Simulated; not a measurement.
# InSe: vibrational, elastic and dielectric response, part 3 of 3

This session takes InSe and sets out to relax to small forces and stress, compute the phonons at Γ and, if it has a gap, its response to an electric field, read the electric field gradients at the nuclei and get the elastic tensor.

DFT PBE, scalar-relativistic, plane waves, PAW. Earlier steps stand in the parts before.

## 5. Strained cells: the elastic tensor

File input.yaml:

```yaml
crystal:
  lattice:
    - [5.7208596052, -2.0602950962, -0.14201963]
    - [5.7208596052, 2.0602950962, -0.14201963]
    - [-1.6634941271, 0.0, 5.6048568891]
  atoms:
    - { symbol: In, position: [0.8878446834, 0.8878446834, 0.0534859161] }
    - { symbol: In, position: [0.1121553166, 0.1121553166, 0.9465140839] }
    - { symbol: Se, position: [0.6672450875, 0.6672450875, 0.7014501782] }
    - { symbol: Se, position: [0.3327549125, 0.3327549125, 0.2985498218] }
basis:
  ecutwfc: 420
kpoints:
  mp_grid: { grid: [8, 8, 6] }
hamiltonian:
  xc: pbe
scf:
  occupations: { method: fixed }
output:
  forces: true
  stress: true
  eigenvalues: true
elastic:
  mode: relaxed_ion
  stencil: two_point
```

Command:

```bash
dft run input.yaml --threads 1 --pin off --max-ram 3072MiB --backend cpu --events-out ev --progress --plain --runs-dir out
```

The program printed:

```text
Warning: RAYON_NUM_THREADS=1 ignored (pool sized by the plan → 1); use --threads N
Engine: dft, aarch64-unknown-linux-gnu
Pseudopotentials: kind: paw
Pseudopotential: In, paw, valence charge 13, recommended cutoff 420 eV (normal), In.paw
Pseudopotential: Se, paw, valence charge 16, recommended cutoff 420 eV (normal), Se.paw
Functional definition: PBE
  parameter kappa = 0.804
  parameter beta = 0.06672455060314922
  exchange = pbe_x(kappa = kappa, mu = beta*pi^2/3)
  correlation = pbe_c(beta = beta)
Crystal: 4 atoms, lattice volume = 131.152 Å³
Basis set: ecut = 420 eV, 2545 PW (Γ), exchange–correlation on 90×90×80 points (8 copies of the dense FFT grid, shifted against one another)
Bands: 35, of which v1, the nominal top of the filled ones, is band 29 counted from 1 (28 counted from 0)
Symmetry: 4 space group operations
Space group: C2/m (ITA 12), of the structure as read, at distance tolerance 5.1e-5 Å
k-points: 114 of 384
Non-local potential: In, projectors of the file, l = 0: 2, l = 1: 2, l = 2: 2, l = 3: 2
Non-local potential: Se, projectors of the file, l = 0: 2, l = 1: 2, l = 2: 3, l = 3: 1
PAW form: soft (Blöchl's): semilocal exchange-correlation on the pseudo side does not see the compensation charge
PAW one-centre angular grid: In, 590 points (default); XC on 64 Gauss nodes
PAW one-centre angular grid: Se, 590 points (default); XC on 64 Gauss nodes
Initial density: superposition of atomic densities (neutral atoms: chi_scale 0, normalization atom), corrected by the library's trained network
Initial wavefunctions: pseudopotential atomic-orbital guess
Functional: x = pbe(κ = 0.804, μ = 0.2195149727645171), c = pbe(β = 0.06672455060314922)
SCF iter   1: F=—  HF=-22135.814407 eV  |F-HF|=—  |Δ(HF+E_count)|=         —  Δρ=1.51e-3  dr2=3.13e-3  ethr=1.77e-3  ⟨swp⟩=5.0  Hψ=13467  notcnv=0  defer=451
preconditioner: auto → Resta (q_TF=auto, 2.381 Å⁻¹)  ε∞=3.1  [insulator: Δε(μ)=1.099 eV  Ē_g=13.744 eV  n_scr=36 (ndim 8)  ℏωp=20.0 eV  f_vac=0.168  ε∞_Penn≈3.1]
SCF iter   2: F=—  HF=-22135.811708 eV  |F-HF|=—  |Δ(HF+E_count)|=   2.70e-3  Δρ=8.20e-4  dr2=7.45e-4  ethr=5.39e-6  ⟨swp⟩=2.1  Hψ=7306  notcnv=0  defer=456
SCF iter   3: F=—  HF=-22135.811839 eV  |F-HF|=—  |Δ(HF+E_count)|=   1.31e-4  Δρ=2.85e-4  dr2=1.17e-4  ethr=1.28e-6  ⟨swp⟩=2.0  Hψ=6215  notcnv=0  defer=456
SCF iter   4: F=—  HF=-22135.811904 eV  |F-HF|=—  |Δ(HF+E_count)|=   6.52e-5  Δρ=8.59e-5  dr2=1.28e-5  ethr=2.02e-7  ⟨swp⟩=2.0  Hψ=5047  notcnv=0  defer=451
SCF iter   5: F=—  HF=-22135.811909 eV  |F-HF|=—  |Δ(HF+E_count)|=   4.63e-6  Δρ=2.69e-5  dr2=1.65e-6  ethr=2.20e-8  ⟨swp⟩=2.0  Hψ=5986  notcnv=0  defer=170
SCF iter   6: F=—  HF=-22135.811914 eV  |F-HF|=—  |Δ(HF+E_count)|=   5.29e-6  Δρ=1.01e-5  dr2=2.31e-7  ethr=2.84e-9  ⟨swp⟩=2.0  Hψ=7127  notcnv=0  defer=170
SCF iter   7: F=—  HF=-22135.811914 eV  |F-HF|=—  |Δ(HF+E_count)|=   1.92e-7  Δρ=5.77e-6  dr2=3.10e-8  ethr=3.98e-10  ⟨swp⟩=2.0  Hψ=7127  notcnv=0  defer=170
SCF iter   8: F=—  HF=-22135.811914 eV  |F-HF|=—  |Δ(HF+E_count)|=   3.09e-8  Δρ=7.81e-7  dr2=8.16e-10  ethr=5.35e-11  ⟨swp⟩=2.0  Hψ=6777  notcnv=0  defer=170
SCF iter   9: F=—  HF=-22135.811914 eV  |F-HF|=—  |Δ(HF+E_count)|=   3.10e-9  Δρ=2.60e-7  dr2=7.95e-11  ethr=1.41e-12  ⟨swp⟩=2.0  Hψ=5987  notcnv=0  defer=170
SCF iter  10: F=—  HF=-22135.811914 eV  |F-HF|=—  |Δ(HF+E_count)|=  9.09e-11  Δρ=6.09e-8  dr2=6.92e-12  ethr=1.37e-13 (applied; sched 1.00e-12)  ⟨swp⟩=2.0  Hψ=5987  notcnv=0  defer=170
SCF iter  11: F=—  HF=-22135.811914 eV  |F-HF|=—  |Δ(HF+E_count)|=  1.09e-11  Δρ=1.74e-8  dr2=6.48e-13  ethr=1.19e-14 (applied; sched 1.00e-12)  ⟨swp⟩=2.0  Hψ=5987  notcnv=0  defer=170
SCF iter  12: F=-22135.811914 eV  HF=-22135.811914 eV  |F-HF|=7.28e-12  |Δ(HF+E_count)|=    0.00e0  Δρ=5.09e-9  dr2=5.47e-14  ethr=1.00e-12  ⟨swp⟩=10.3  Hψ=19299  notcnv=0
SCF 1 converged in 12 iterations: F = -22135.811914 eV  dr2 = 5.47e-14
relax step   1: F+E_penalty+E_count = -22135.81191414 eV  Δ(F+E_penalty+E_count) = +0.000e0 eV  max|allowed force component| = 3.769e-4 eV/Å  Δτ_max = 0.0000 Å  (12 SCF iters, accepted)
Initial density: handed on by an earlier stage of this run
Initial wavefunctions: pseudopotential atomic-orbital guess (no wavefunctions were taken with the density)
iter 1 solved again at ethr=8.41e-6 eV; its pass at ethr=3.10e-3 eV (dr2=4.88e-3 eV) is discarded
SCF iter   1: F=—  HF=-22135.813836 eV  |F-HF|=—  |Δ(HF+E_count)|=         —  Δρ=2.23e-3  dr2=4.77e-3  ethr=8.41e-6  ⟨swp⟩=2.0  Hψ=21168  notcnv=0  defer=456
preconditioner: auto → Resta (q_TF=auto, 2.381 Å⁻¹)  ε∞=3.1  [insulator: Δε(μ)=1.081 eV  Ē_g=13.743 eV  n_scr=36 (ndim 8)  ℏωp=20.0 eV  f_vac=0.171  ε∞_Penn≈3.1]
SCF iter   2: F=—  HF=-22135.812081 eV  |F-HF|=—  |Δ(HF+E_count)|=   1.76e-3  Δρ=8.88e-4  dr2=5.34e-4  ethr=8.22e-6  ⟨swp⟩=2.9  Hψ=7084  notcnv=0  defer=456
SCF iter   3: F=—  HF=-22135.811896 eV  |F-HF|=—  |Δ(HF+E_count)|=   1.85e-4  Δρ=1.04e-4  dr2=4.17e-6  ethr=9.21e-7  ⟨swp⟩=2.0  Hψ=7355  notcnv=0  defer=456
SCF iter   4: F=—  HF=-22135.811913 eV  |F-HF|=—  |Δ(HF+E_count)|=   1.74e-5  Δρ=3.07e-5  dr2=1.43e-6  ethr=7.19e-9  ⟨swp⟩=2.0  Hψ=7140  notcnv=0  defer=206
SCF iter   5: F=—  HF=-22135.811914 eV  |F-HF|=—  |Δ(HF+E_count)|=   1.10e-6  Δρ=8.21e-6  dr2=9.85e-8  ethr=2.46e-9  ⟨swp⟩=2.0  Hψ=7127  notcnv=0  defer=233
SCF iter   6: F=—  HF=-22135.811914 eV  |F-HF|=—  |Δ(HF+E_count)|=   1.59e-8  Δρ=2.27e-6  dr2=1.39e-8  ethr=1.70e-10  ⟨swp⟩=2.0  Hψ=7127  notcnv=0  defer=235
SCF iter   7: F=—  HF=-22135.811914 eV  |F-HF|=—  |Δ(HF+E_count)|=   5.62e-9  Δρ=7.75e-7  dr2=1.33e-9  ethr=2.39e-11  ⟨swp⟩=2.1  Hψ=4821  notcnv=0  defer=233
SCF iter   8: F=—  HF=-22135.811914 eV  |F-HF|=—  |Δ(HF+E_count)|=   1.52e-9  Δρ=2.90e-7  dr2=1.12e-10  ethr=2.30e-12  ⟨swp⟩=2.0  Hψ=5987  notcnv=0  defer=232
SCF iter   9: F=—  HF=-22135.811914 eV  |F-HF|=—  |Δ(HF+E_count)|=  1.06e-10  Δρ=4.33e-8  dr2=3.01e-12  ethr=1.94e-13 (applied; sched 1.00e-12)  ⟨swp⟩=2.0  Hψ=5987  notcnv=0  defer=232
SCF iter  10: F=—  HF=-22135.811914 eV  |F-HF|=—  |Δ(HF+E_count)|=  3.64e-12  Δρ=1.39e-8  dr2=3.51e-13  ethr=5.19e-15 (applied; sched 1.00e-12)  ⟨swp⟩=2.0  Hψ=5987  notcnv=0  defer=232
SCF iter  11: F=-22135.811914 eV  HF=-22135.811914 eV  |F-HF|=0.00e0  |Δ(HF+E_count)|=  7.28e-12  Δρ=4.19e-9  dr2=3.65e-14  ethr=1.00e-12  ⟨swp⟩=4.0  Hψ=11955  notcnv=0
SCF 2 converged in 11 iterations: F = -22135.811914 eV  dr2 = 3.65e-14
relax step   2: F+E_penalty+E_count = -22135.81191401 eV  Δ(F+E_penalty+E_count) = +1.266e-7 eV  max|allowed force component| = 1.001e-3 eV/Å  Δτ_max = 0.0004 Å  (11 SCF iters, rejected (line search))
Initial wavefunctions: those handed on with the density
iter 1 solved again at ethr=3.45e-10 eV; its pass at ethr=3.10e-3 eV (dr2=2.00e-7 eV) is discarded
SCF iter   1: F=—  HF=-22135.811919 eV  |F-HF|=—  |Δ(HF+E_count)|=         —  Δρ=1.44e-5  dr2=2.01e-7  ethr=3.45e-10  ⟨swp⟩=2.0  Hψ=13252  notcnv=0  defer=169
preconditioner: auto → Resta (q_TF=auto, 2.381 Å⁻¹)  ε∞=3.1  [insulator: Δε(μ)=1.086 eV  Ē_g=13.739 eV  n_scr=36 (ndim 8)  ℏωp=20.0 eV  f_vac=0.171  ε∞_Penn≈3.1]
SCF iter   2: F=—  HF=-22135.811914 eV  |F-HF|=—  |Δ(HF+E_count)|=   4.84e-6  Δρ=5.83e-6  dr2=2.70e-8  ethr=3.45e-10  ⟨swp⟩=2.0  Hψ=5845  notcnv=0  defer=169
SCF iter   3: F=—  HF=-22135.811914 eV  |F-HF|=—  |Δ(HF+E_count)|=   5.10e-9  Δρ=1.22e-6  dr2=1.63e-9  ethr=4.65e-11  ⟨swp⟩=2.2  Hψ=6587  notcnv=0  defer=169
SCF iter   4: F=—  HF=-22135.811914 eV  |F-HF|=—  |Δ(HF+E_count)|=  8.51e-10  Δρ=3.35e-7  dr2=1.83e-10  ethr=2.81e-12  ⟨swp⟩=2.0  Hψ=7127  notcnv=0  defer=169
SCF iter   5: F=—  HF=-22135.811914 eV  |F-HF|=—  |Δ(HF+E_count)|=  7.28e-12  Δρ=9.73e-8  dr2=1.69e-11  ethr=3.15e-13 (applied; sched 1.00e-12)  ⟨swp⟩=2.0  Hψ=7127  notcnv=0  defer=169
SCF iter   6: F=—  HF=-22135.811914 eV  |F-HF|=—  |Δ(HF+E_count)|=  7.28e-12  Δρ=3.55e-8  dr2=2.26e-12  ethr=2.91e-14 (applied; sched 1.00e-12)  ⟨swp⟩=2.0  Hψ=7127  notcnv=0  defer=169
SCF iter   7: F=—  HF=-22135.811914 eV  |F-HF|=—  |Δ(HF+E_count)|=  3.64e-12  Δρ=9.73e-9  dr2=1.93e-13  ethr=3.90e-15 (applied; sched 1.00e-12)  ⟨swp⟩=2.0  Hψ=4874  notcnv=0  defer=169
SCF iter   8: F=-22135.811914 eV  HF=-22135.811914 eV  |F-HF|=7.28e-12  |Δ(HF+E_count)|=  3.64e-12  Δρ=3.41e-9  dr2=1.98e-14  ethr=1.00e-12  ⟨swp⟩=4.0  Hψ=12899  notcnv=0
SCF 3 converged in 8 iterations: F = -22135.811914 eV  dr2 = 1.98e-14
relax step   3: F+E_penalty+E_count = -22135.81191422 eV  Δ(F+E_penalty+E_count) = -8.228e-8 eV  max|allowed force component| = 5.745e-5 eV/Å  Δτ_max = 0.0002 Å  (8 SCF iters, accepted)
[... from here on, the SCF cycles and remarks between the steps are left out ...]
relax step   4: F+E_penalty+E_count = -22135.81191422 eV  Δ(F+E_penalty+E_count) = -7.494e-10 eV  max|allowed force component| = 2.453e-5 eV/Å  Δτ_max = 0.0000 Å  (5 SCF iters, accepted)
relax step   1: F+E_penalty+E_count = -22135.81177223 eV  Δ(F+E_penalty+E_count) = +0.000e0 eV  max|allowed force component| = 1.046e-2 eV/Å  Δτ_max = 0.0000 Å  (12 SCF iters, accepted)
relax step   2: F+E_penalty+E_count = -22135.81180729 eV  Δ(F+E_penalty+E_count) = -3.506e-5 eV  max|allowed force component| = 2.583e-4 eV/Å  Δτ_max = 0.0025 Å  (10 SCF iters, accepted)
relax step   3: F+E_penalty+E_count = -22135.81180730 eV  Δ(F+E_penalty+E_count) = -1.052e-8 eV  max|allowed force component| = 4.940e-5 eV/Å  Δτ_max = 0.0000 Å  (6 SCF iters, accepted)
relax step   1: F+E_penalty+E_count = -22135.81177811 eV  Δ(F+E_penalty+E_count) = +0.000e0 eV  max|allowed force component| = 1.033e-2 eV/Å  Δτ_max = 0.0000 Å  (12 SCF iters, accepted)
relax step   2: F+E_penalty+E_count = -22135.81181213 eV  Δ(F+E_penalty+E_count) = -3.403e-5 eV  max|allowed force component| = 5.802e-4 eV/Å  Δτ_max = 0.0024 Å  (10 SCF iters, accepted)
relax step   3: F+E_penalty+E_count = -22135.81181218 eV  Δ(F+E_penalty+E_count) = -4.487e-8 eV  max|allowed force component| = 2.486e-5 eV/Å  Δτ_max = 0.0001 Å  (7 SCF iters, accepted)
relax step   1: F+E_penalty+E_count = -22135.81178403 eV  Δ(F+E_penalty+E_count) = +0.000e0 eV  max|allowed force component| = 1.498e-2 eV/Å  Δτ_max = 0.0000 Å  (12 SCF iters, accepted)
relax step   2: F+E_penalty+E_count = -22135.81183328 eV  Δ(F+E_penalty+E_count) = -4.926e-5 eV  max|allowed force component| = 2.864e-3 eV/Å  Δτ_max = 0.0029 Å  (10 SCF iters, accepted)
relax step   3: F+E_penalty+E_count = -22135.81183388 eV  Δ(F+E_penalty+E_count) = -5.990e-7 eV  max|allowed force component| = 3.399e-5 eV/Å  Δτ_max = 0.0002 Å  (8 SCF iters, accepted)
relax step   1: F+E_penalty+E_count = -22135.81177870 eV  Δ(F+E_penalty+E_count) = +0.000e0 eV  max|allowed force component| = 1.478e-2 eV/Å  Δτ_max = 0.0000 Å  (12 SCF iters, accepted)
relax step   2: F+E_penalty+E_count = -22135.81182789 eV  Δ(F+E_penalty+E_count) = -4.919e-5 eV  max|allowed force component| = 3.740e-4 eV/Å  Δτ_max = 0.0029 Å  (10 SCF iters, accepted)
relax step   3: F+E_penalty+E_count = -22135.81182794 eV  Δ(F+E_penalty+E_count) = -5.670e-8 eV  max|allowed force component| = 2.859e-5 eV/Å  Δτ_max = 0.0001 Å  (7 SCF iters, accepted)
relax step   1: F+E_penalty+E_count = -22135.81184409 eV  Δ(F+E_penalty+E_count) = +0.000e0 eV  max|allowed force component| = 2.275e-2 eV/Å  Δτ_max = 0.0000 Å  (12 SCF iters, accepted)
relax step   2: F+E_penalty+E_count = -22135.81191331 eV  Δ(F+E_penalty+E_count) = -6.922e-5 eV  max|allowed force component| = 3.845e-3 eV/Å  Δτ_max = 0.0032 Å  (10 SCF iters, accepted)
relax step   3: F+E_penalty+E_count = -22135.81191433 eV  Δ(F+E_penalty+E_count) = -1.014e-6 eV  max|allowed force component| = 1.233e-4 eV/Å  Δτ_max = 0.0002 Å  (8 SCF iters, accepted)
relax step   4: F+E_penalty+E_count = -22135.81191434 eV  Δ(F+E_penalty+E_count) = -9.371e-9 eV  max|allowed force component| = 1.736e-5 eV/Å  Δτ_max = 0.0001 Å  (7 SCF iters, accepted)
relax step   1: F+E_penalty+E_count = -22135.81183722 eV  Δ(F+E_penalty+E_count) = +0.000e0 eV  max|allowed force component| = 2.263e-2 eV/Å  Δτ_max = 0.0000 Å  (11 SCF iters, accepted)
relax step   2: F+E_penalty+E_count = -22135.81190721 eV  Δ(F+E_penalty+E_count) = -6.999e-5 eV  max|allowed force component| = 4.278e-4 eV/Å  Δτ_max = 0.0031 Å  (10 SCF iters, accepted)
relax step   3: F+E_penalty+E_count = -22135.81190722 eV  Δ(F+E_penalty+E_count) = -1.691e-8 eV  max|allowed force component| = 1.362e-5 eV/Å  Δτ_max = 0.0000 Å  (7 SCF iters, accepted)
relax step   1: F+E_penalty+E_count = -22135.81186344 eV  Δ(F+E_penalty+E_count) = +0.000e0 eV  max|allowed force component| = 1.624e-2 eV/Å  Δτ_max = 0.0000 Å  (11 SCF iters, accepted)
relax step   2: F+E_penalty+E_count = -22135.81189655 eV  Δ(F+E_penalty+E_count) = -3.311e-5 eV  max|allowed force component| = 5.521e-3 eV/Å  Δτ_max = 0.0047 Å  (9 SCF iters, accepted)
relax step   3: F+E_penalty+E_count = -22135.81191023 eV  Δ(F+E_penalty+E_count) = -1.368e-5 eV  max|allowed force component| = 2.002e-3 eV/Å  Δτ_max = 0.0018 Å  (8 SCF iters, accepted)
SCF iter   1: F=—  HF=-22135.811913 eV  |F-HF|=—  |Δ(HF+E_count)|=         —  Δρ=3.04e-5  dr2=8.04e-7  ethr=1.20e-8  ⟨swp⟩=4.8  Hψ=17291  notcnv=0  defer=724
SCF iter   2: F=—  HF=-22135.811911 eV  |F-HF|=—  |Δ(HF+E_count)|=   2.32e-6  Δρ=1.05e-5  dr2=7.23e-8  ethr=1.39e-9  ⟨swp⟩=2.0  Hψ=10406  notcnv=0  defer=287
SCF iter   3: F=—  HF=-22135.811911 eV  |F-HF|=—  |Δ(HF+E_count)|=   1.30e-8  Δρ=2.52e-6  dr2=6.28e-9  ethr=1.25e-10  ⟨swp⟩=2.0  Hψ=10008  notcnv=0  defer=287
SCF iter   4: F=—  HF=-22135.811911 eV  |F-HF|=—  |Δ(HF+E_count)|=   2.04e-9  Δρ=2.74e-7  dr2=1.25e-10  ethr=1.08e-11  ⟨swp⟩=2.0  Hψ=8071  notcnv=0  defer=287
SCF iter   5: F=—  HF=-22135.811911 eV  |F-HF|=—  |Δ(HF+E_count)|=  1.31e-10  Δρ=8.81e-8  dr2=1.29e-11  ethr=2.16e-13 (applied; sched 1.00e-12)  ⟨swp⟩=2.0  Hψ=10287  notcnv=0  defer=287
SCF iter   6: F=—  HF=-22135.811911 eV  |F-HF|=—  |Δ(HF+E_count)|=  7.28e-12  Δρ=3.89e-8  dr2=3.80e-12  ethr=2.23e-14 (applied; sched 1.00e-12)  ⟨swp⟩=2.0  Hψ=12257  notcnv=0  defer=287
SCF iter   7: F=—  HF=-22135.811911 eV  |F-HF|=—  |Δ(HF+E_count)|=  3.64e-12  Δρ=9.14e-9  dr2=1.01e-13  ethr=6.54e-15 (applied; sched 1.00e-12)  ⟨swp⟩=2.0  Hψ=12257  notcnv=0  defer=287
SCF iter   8: F=-22135.811911 eV  HF=-22135.811911 eV  |F-HF|=7.28e-12  |Δ(HF+E_count)|=  3.64e-12  Δρ=2.22e-9  dr2=7.47e-15  ethr=1.00e-12  ⟨swp⟩=4.0  Hψ=20377  notcnv=0
SCF 34 converged in 8 iterations: F = -22135.811911 eV  dr2 = 7.47e-15
relax step   4: F+E_penalty+E_count = -22135.81191114 eV  Δ(F+E_penalty+E_count) = -9.030e-7 eV  max|allowed force component| = 4.533e-5 eV/Å  Δτ_max = 0.0005 Å  (8 SCF iters, accepted)
iter 1 solved again at ethr=1.00e-12 eV; its pass at ethr=3.10e-3 eV (dr2=5.47e-12 eV) is discarded
SCF iter   1: F=—  HF=-22135.811916 eV  |F-HF|=—  |Δ(HF+E_count)|=         —  Δρ=1.07e-7  dr2=6.18e-12  ethr=1.00e-12  ⟨swp⟩=2.0  Hψ=25199  notcnv=0  defer=287
SCF iter   2: F=—  HF=-22135.811911 eV  |F-HF|=—  |Δ(HF+E_count)|=   4.78e-6  Δρ=5.27e-8  dr2=2.07e-12  ethr=1.07e-14 (applied; sched 1.00e-12)  ⟨swp⟩=3.0  Hψ=14317  notcnv=0  defer=287
SCF iter   3: F=—  HF=-22135.811911 eV  |F-HF|=—  |Δ(HF+E_count)|=  1.09e-11  Δρ=3.51e-8  dr2=7.40e-13  ethr=3.57e-15 (applied; sched 1.00e-12)  ⟨swp⟩=2.8  Hψ=12097  notcnv=0  defer=287
SCF iter   4: F=—  HF=-22135.811911 eV  |F-HF|=—  |Δ(HF+E_count)|=  3.64e-12  Δρ=2.41e-8  dr2=3.21e-13  ethr=1.28e-15 (applied; sched 1.00e-12)  ⟨swp⟩=1.0  Hψ=6573  notcnv=0  defer=287
SCF iter   5: F=-22135.811911 eV  HF=-22135.811911 eV  |F-HF|=3.64e-12  |Δ(HF+E_count)|=  3.64e-12  Δρ=1.07e-8  dr2=6.06e-14  ethr=1.00e-12  ⟨swp⟩=3.0  Hψ=21922  notcnv=0
SCF 35 converged in 5 iterations: F = -22135.811911 eV  dr2 = 6.06e-14
iter 1 solved again at ethr=4.14e-6 eV; its pass at ethr=3.10e-3 eV (dr2=2.40e-3 eV) is discarded
SCF iter   1: F=—  HF=-22135.812623 eV  |F-HF|=—  |Δ(HF+E_count)|=         —  Δρ=1.96e-3  dr2=2.24e-3  ethr=4.14e-6  ⟨swp⟩=2.0  Hψ=36953  notcnv=0  defer=784
Step cancelled. What follows is not a result of the run: it is the report of the last solve that finished, which converged after 5 SCF iterations.
Free energy (F): -22135.811911 eV
Harris-Foulkes:  -22135.811911 eV  (|F-HF|=3.64e-12)
Internal energy: -22135.811911 eV  (E = F + TS)
E sigma→0 (E₀):  -22135.811911 eV
Fermi energy:    5.737486 eV
--- Per-component energies (eV) ---
  E_band       = -981.642176
  E_kinetic    = 720.448417
  E_local      = -8505.861747  (includes V_loc(G=0)·N_el)
  E_nonlocal   = -457.000806
  E_hartree    = 3911.414763
  E_xc         = -637.711359
  E_vxc        = -393.040783  (∫ρ·V_xc dr)
  E_paw        = -12132.563581  (= ΣΔE_a)
  E_vpaw       = -169.015633  (= ΣTr[D̂ρ^β])
  E_aug_tail   = -0.001145  (compensation charges beyond the density's cutoff)
  E_ewald      = -5034.536454
  E_smearing   = -0.000000  (= −TS)
  E_closure    = 0.000000  (closes the sum)
  Σ components = -22135.811911   (vs F -22135.811911, Δ=0.00e0)
--- Forces (eV/Å), atoms counted from 1 ---
  atom   1  In     0.00002980    -0.00004534    -0.00001268
  atom   2  In    -0.00002980     0.00004534     0.00001268
  atom   3  Se     0.00001968    -0.00000901    -0.00001611
  atom   4  Se    -0.00001968     0.00000901     0.00001611
  max |Σ_I F_I| component: 0.00e0 eV/Å
--- Stress (GPa, compression-positive) ---
        0.000525      -0.006904       0.000887
       -0.006904      -0.001872       0.002629
        0.000887       0.002629      -0.001682
  P = ⅓ Tr σ = -0.0010 GPa (-0.010 kbar)
End of that report.
Error: SIGTERM received: cancelled by the caller after 1 completed SCF iterations
```

It took 17 min on 1 thread of Arm Neoverse V2, shared host.

Time ran out before the run ended; nothing from it is used below.

## 6. Summary of results

What follows sums up all 3 parts.

| quantity | value |
| --- | --- |
| largest V_zz, in size | 12.33 ×10²¹ V/m² at In |

**Reading.** 2 runs did not end normally (timeout), so the aim is met only in part. In1 feels the strongest gradient, -12.33 ×10²¹ V/m². η reaches 0.37, at a site without such an axis as would force it to zero. Spin-orbit coupling is left out, which matters for gradients at heavy nuclei.
